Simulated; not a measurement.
# TaN: a listed cell, distorted in several ways, part 2 of 2

Aim: see how energy, forces, stress and gap of TaN answer to further strains and shifts, swapped elements, distortions that keep the symmetry, other functionals. Nothing is relaxed unless a step says so.

DFT PBE, scalar-relativistic, plane waves, PAW. The steps go on from the part before.

## Step 6: One element swapped, cell strained: N → As

Contents of input.yaml:

```yaml
crystal:
  lattice:
    - [3.304058183, 0.0, 0.0]
    - [-1.6520290916, 2.8613983221, 0.0]
    - [0.0, 0.0, 5.3514890453]
  atoms:
    - { symbol: Ta, position: [0.3333333333, 0.6666666667, 0.0] }
    - { symbol: Ta, position: [0.6666666667, 0.3333333333, 0.5] }
    - { symbol: As, position: [0.3333333333, 0.6666666667, 0.385] }
    - { symbol: As, position: [0.6666666667, 0.3333333333, 0.885] }
basis:
  ecutwfc: 420
kpoints:
  mp_grid: { grid: [15, 15, 8] }
hamiltonian:
  xc: pbe
scf:
  occupations: { method: gaussian, width: 0.1 }
output:
  forces: true
  stress: true
  eigenvalues: true
  populations: true
```

The run is started by

```console
$ dft run input.yaml --threads 1 --pin off --max-ram 1331MiB --backend cpu --events-out ev --progress --plain --runs-dir out
```

Output (excerpt; [...] marks lines left out):

```text
Warning: RAYON_NUM_THREADS=1 ignored (pool sized by the plan → 1); use --threads N
[...]
Pseudopotentials: kind: paw
Pseudopotential: Ta, paw, valence charge 13, recommended cutoff 420 eV (normal), Ta.paw
Pseudopotential: As, paw, valence charge 15, recommended cutoff 420 eV (normal), As.paw
Functional definition: PBE
[...]
Crystal: 4 atoms, lattice volume = 50.594 Å³
Basis set: ecut = 420 eV, 989 PW (Γ), exchange–correlation on 48×48×72 points (8 copies of the dense FFT grid, shifted against one another)
Bands: 34, of which v1, the nominal top of the filled ones, is band 28 counted from 1 (27 counted from 0)
Symmetry: 12 space group operations
Space group: P63mc (ITA 186), of the structure as read, at distance tolerance 3.7e-5 Å
k-points: 135 of 1800 (time reversal used)
[...]
SCF converged after 7 iterations
Free energy (F): -29553.060308 eV
[...]
E sigma→0 (E₀):  -29553.055369 eV
Entropy (-TS):   -0.009877 eV (-2.469 meV/atom)
Fermi energy:    24.196083 eV
[...]
--- Forces (eV/Å), atoms counted from 1 ---
  atom   1  Ta     0.00000000    -0.00000000     2.24273921
  atom   2  Ta    -0.00000000     0.00000000     2.24273921
  atom   3  As     0.00000000    -0.00000000    -2.24274196
  atom   4  As    -0.00000000     0.00000000    -2.24274196
[...]
--- Stress (GPa, compression-positive) ---
      264.705849      -0.000000      -0.000000
       -0.000000     264.705849       0.000000
       -0.000000       0.000000     217.010302
  P = ⅓ Tr σ = 248.8073 GPa (2488.073 kbar)
--- Band table (eV; the first three rows and the last of 135) ---
[...]
--- Löwdin populations: 4 sites ---
  site symbol       q [e]
     0     Ta     13.3419
     1     Ta     13.3419
     2     As     14.5481
     3     As     14.5481
  spilling = 0.003926 (of n_electrons = 56.000000)
```

Run time: 50 s. Hardware: 1 thread of an x86-64 CPU, shared host; peak memory 0.45 GiB.

Site by site:

| atom | Löwdin electrons |
| --- | --- |
| Ta1 | 13.34 |
| Ta2 | 13.34 |
| As3 | 14.55 |
| As4 | 14.55 |

The Löwdin counts miss 0.22 of the 56 electrons, which the atomic orbitals do not span, so they are no charges.

## Step 7: A change within the space group

What differs from the listed cell: strain xx, yy, zz, yz, xz, xy = +3.4, +3.4, -5.6, +0.0, +0.0, +0.0 %; atoms moved by 0.25 Å root mean square, at most 0.25 Å.

Contents of input.yaml:

```yaml
crystal:
  lattice:
    - [3.1541281277, 0.0, 0.0]
    - [-1.5770640639, 2.7315550855, 0.0]
    - [0.0, 0.0, 4.6640516]
  atoms:
    - { symbol: Ta, position: [0.3333333333, 0.6666666667, -0.0506072874] }
    - { symbol: Ta, position: [0.6666666667, 0.3333333333, 0.4493927126] }
    - { symbol: "N", position: [0.3333333333, 0.6666666667, 0.4356072874] }
    - { symbol: "N", position: [0.6666666667, 0.3333333333, 0.9356072874] }
basis:
  ecutwfc: 420
kpoints:
  mp_grid: { grid: [15, 15, 8] }
hamiltonian:
  xc: pbe
scf:
  occupations: { method: gaussian, width: 0.1 }
output:
  forces: true
  stress: true
  eigenvalues: true
```

The run is started by

```console
$ dft run input.yaml --threads 1 --pin off --max-ram 1331MiB --backend cpu --events-out ev --progress --plain --runs-dir out
```

Output (excerpt; [...] marks lines left out):

```text
Warning: RAYON_NUM_THREADS=1 ignored (pool sized by the plan → 1); use --threads N
[...]
[... 4 set-up lines as earlier in the session ...]
[...]
Crystal: 4 atoms, lattice volume = 40.184 Å³
Basis set: ecut = 420 eV, 783 PW (Γ), exchange–correlation on 48×48×64 points (8 copies of the dense FFT grid, shifted against one another)
Bands: 22, of which v1, the nominal top of the filled ones, is band 18 counted from 1 (17 counted from 0)
[... 1 set-up line as earlier in the session ...]
Space group: P63mc (ITA 186), of the structure as read, at distance tolerance 3.4e-5 Å
k-points: 135 of 1800 (time reversal used)
[...]
SCF iter   1: F=—  HF=-20630.638183 eV  |F-HF|=—  |Δ(HF+E_count)|=         —  Δρ=1.90e-2  dr2=7.31e-2  ethr=1.77e-3  ⟨swp⟩=5.3  Hψ=13811  notcnv=0
[...]
SCF iter   7: F=-20630.615607 eV  HF=-20630.615607 eV  |F-HF|=1.36e-9  |Δ(HF+E_count)|=   4.06e-9  Δρ=3.63e-6  dr2=4.32e-9  ethr=2.78e-10  ⟨swp⟩=5.4  Hψ=11633  notcnv=0
[...]
SCF converged after 7 iterations
Free energy (F): -20630.615607 eV
[...]
E sigma→0 (E₀):  -20630.612519 eV
Entropy (-TS):   -0.006176 eV (-1.544 meV/atom)
Fermi energy:    22.614140 eV
[...]
--- Forces (eV/Å), atoms counted from 1 ---
  atom   1  Ta    -0.00000000     0.00000000     0.13855065
  atom   2  Ta     0.00000000    -0.00000000     0.13855065
  atom   3  N     -0.00000000     0.00000000    -0.13854425
  atom   4  N     -0.00000000    -0.00000000    -0.13854425
[...]
--- Stress (GPa, compression-positive) ---
      173.500690      -0.000000       0.000000
        0.000000     173.500690       0.000000
        0.000000      -0.000000      25.372321
  P = ⅓ Tr σ = 124.1246 GPa (1241.246 kbar)
--- Band table (eV; the first three rows and the last of 135) ---
[... band rows left out ...]
[...]
```

Run time: 20 s. Hardware: 1 thread of an x86-64 CPU, shared host; peak memory 0.43 GiB.

## Step 8: A distortion that keeps the symmetry

What differs from the listed cell: strain xx, yy, zz, yz, xz, xy = +2.8, +2.8, +5.8, +0.0, +0.0, +0.0 %; atoms moved by 0.15 Å root mean square, at most 0.15 Å.

Contents of input.yaml:

```yaml
crystal:
  lattice:
    - [3.135187621, 0.0, 0.0]
    - [-1.5675938105, 2.7151521254, 0.0]
    - [0.0, 0.0, 5.2261742]
  atoms:
    - { symbol: Ta, position: [0.3333333333, 0.6666666667, 0.0303643725] }
    - { symbol: Ta, position: [0.6666666667, 0.3333333333, 0.5303643725] }
    - { symbol: "N", position: [0.3333333333, 0.6666666667, 0.3546356275] }
    - { symbol: "N", position: [0.6666666667, 0.3333333333, 0.8546356275] }
basis:
  ecutwfc: 420
kpoints:
  mp_grid: { grid: [15, 15, 8] }
hamiltonian:
  xc: pbe
scf:
  occupations: { method: gaussian, width: 0.1 }
output:
  forces: true
  stress: true
  eigenvalues: true
```

The run is started by

```console
$ dft run input.yaml --threads 1 --pin off --max-ram 1331MiB --backend cpu --events-out ev --progress --plain --runs-dir out
```

Output (excerpt; [...] marks lines left out):

```text
Warning: RAYON_NUM_THREADS=1 ignored (pool sized by the plan → 1); use --threads N
[...]
[... 4 set-up lines as earlier in the session ...]
[...]
Crystal: 4 atoms, lattice volume = 44.488 Å³
Basis set: ecut = 420 eV, 881 PW (Γ), exchange–correlation on 48×48×72 points (8 copies of the dense FFT grid, shifted against one another)
Bands: 22, of which v1, the nominal top of the filled ones, is band 18 counted from 1 (17 counted from 0)
[... 2 set-up lines as earlier in the session ...]
k-points: 135 of 1800 (time reversal used)
[...]
SCF iter   1: F=—  HF=-20632.176766 eV  |F-HF|=—  |Δ(HF+E_count)|=         —  Δρ=1.35e-2  dr2=6.41e-2  ethr=1.77e-3  ⟨swp⟩=5.2  Hψ=13559  notcnv=0
[...]
SCF iter   7: F=-20632.167841 eV  HF=-20632.167841 eV  |F-HF|=7.68e-10  |Δ(HF+E_count)|=   6.15e-9  Δρ=2.90e-6  dr2=4.02e-9  ethr=2.78e-10  ⟨swp⟩=4.2  Hψ=10003  notcnv=0
[...]
SCF converged after 7 iterations
Free energy (F): -20632.167841 eV
[...]
E sigma→0 (E₀):  -20632.165256 eV
Entropy (-TS):   -0.005170 eV (-1.292 meV/atom)
Fermi energy:    19.708164 eV
[...]
--- Forces (eV/Å), atoms counted from 1 ---
  atom   1  Ta    -0.00000000    -0.00000000    -8.10845616
  atom   2  Ta     0.00000000     0.00000000    -8.10845616
  atom   3  N      0.00000000     0.00000000     8.10846591
  atom   4  N      0.00000000    -0.00000000     8.10846591
[...]
--- Stress (GPa, compression-positive) ---
       39.101400       0.000000       0.000000
        0.000000      39.101400       0.000000
        0.000000       0.000000     172.219865
  P = ⅓ Tr σ = 83.4742 GPa (834.742 kbar)
--- Band table (eV; the first three rows and the last of 135) ---
[... band rows left out ...]
[...]
```

It took 22 s on 1 thread of an x86-64 CPU, shared host; peak memory 0.44 GiB.

## Step 9: Results

What follows sums up all 2 parts.

| step | case | energy (meV/atom) | pressure (GPa) | largest force (eV/Å) | gap on the mesh (eV) |
| --- | --- | --- | --- | --- | --- |
| 2 | functional and cell changed: PBEsol | n/a | 103.5 | 2.23 | 0.00 |
| 3 | a distortion that keeps the symmetry | +0.0 | 66.4 | 1.96 | 0.00 |
| 4 | a change within the space group | +2077.4 | 250.2 | 6.28 | 0.00 |
| 6 | one element swapped, cell strained: N → As | n/a | 248.8 | 2.24 | 0.00 |
| 7 | a change within the space group | +565.4 | 124.1 | 0.14 | 0.00 |
| 8 | a distortion that keeps the symmetry | +177.2 | 83.5 | 8.11 | 0.00 |

Energies are counted from step 3, with the smearing taken to zero. Other atoms or functionals have another zero of energy (n/a). A gap of 0.00 means none on the mesh at this level.

What this shows: Among the distorted cells of the listed formula and level the largest force, 8.11 eV/Å, comes in step 8, shared by 4 atoms. The pressure is 250.2 GPa in the smallest cell and 66.4 GPa in the largest; between them shape and moved atoms count too. The distorted cells of the listed formula and level show no gap on the mesh. The runs treat Ta without spin-orbit coupling.
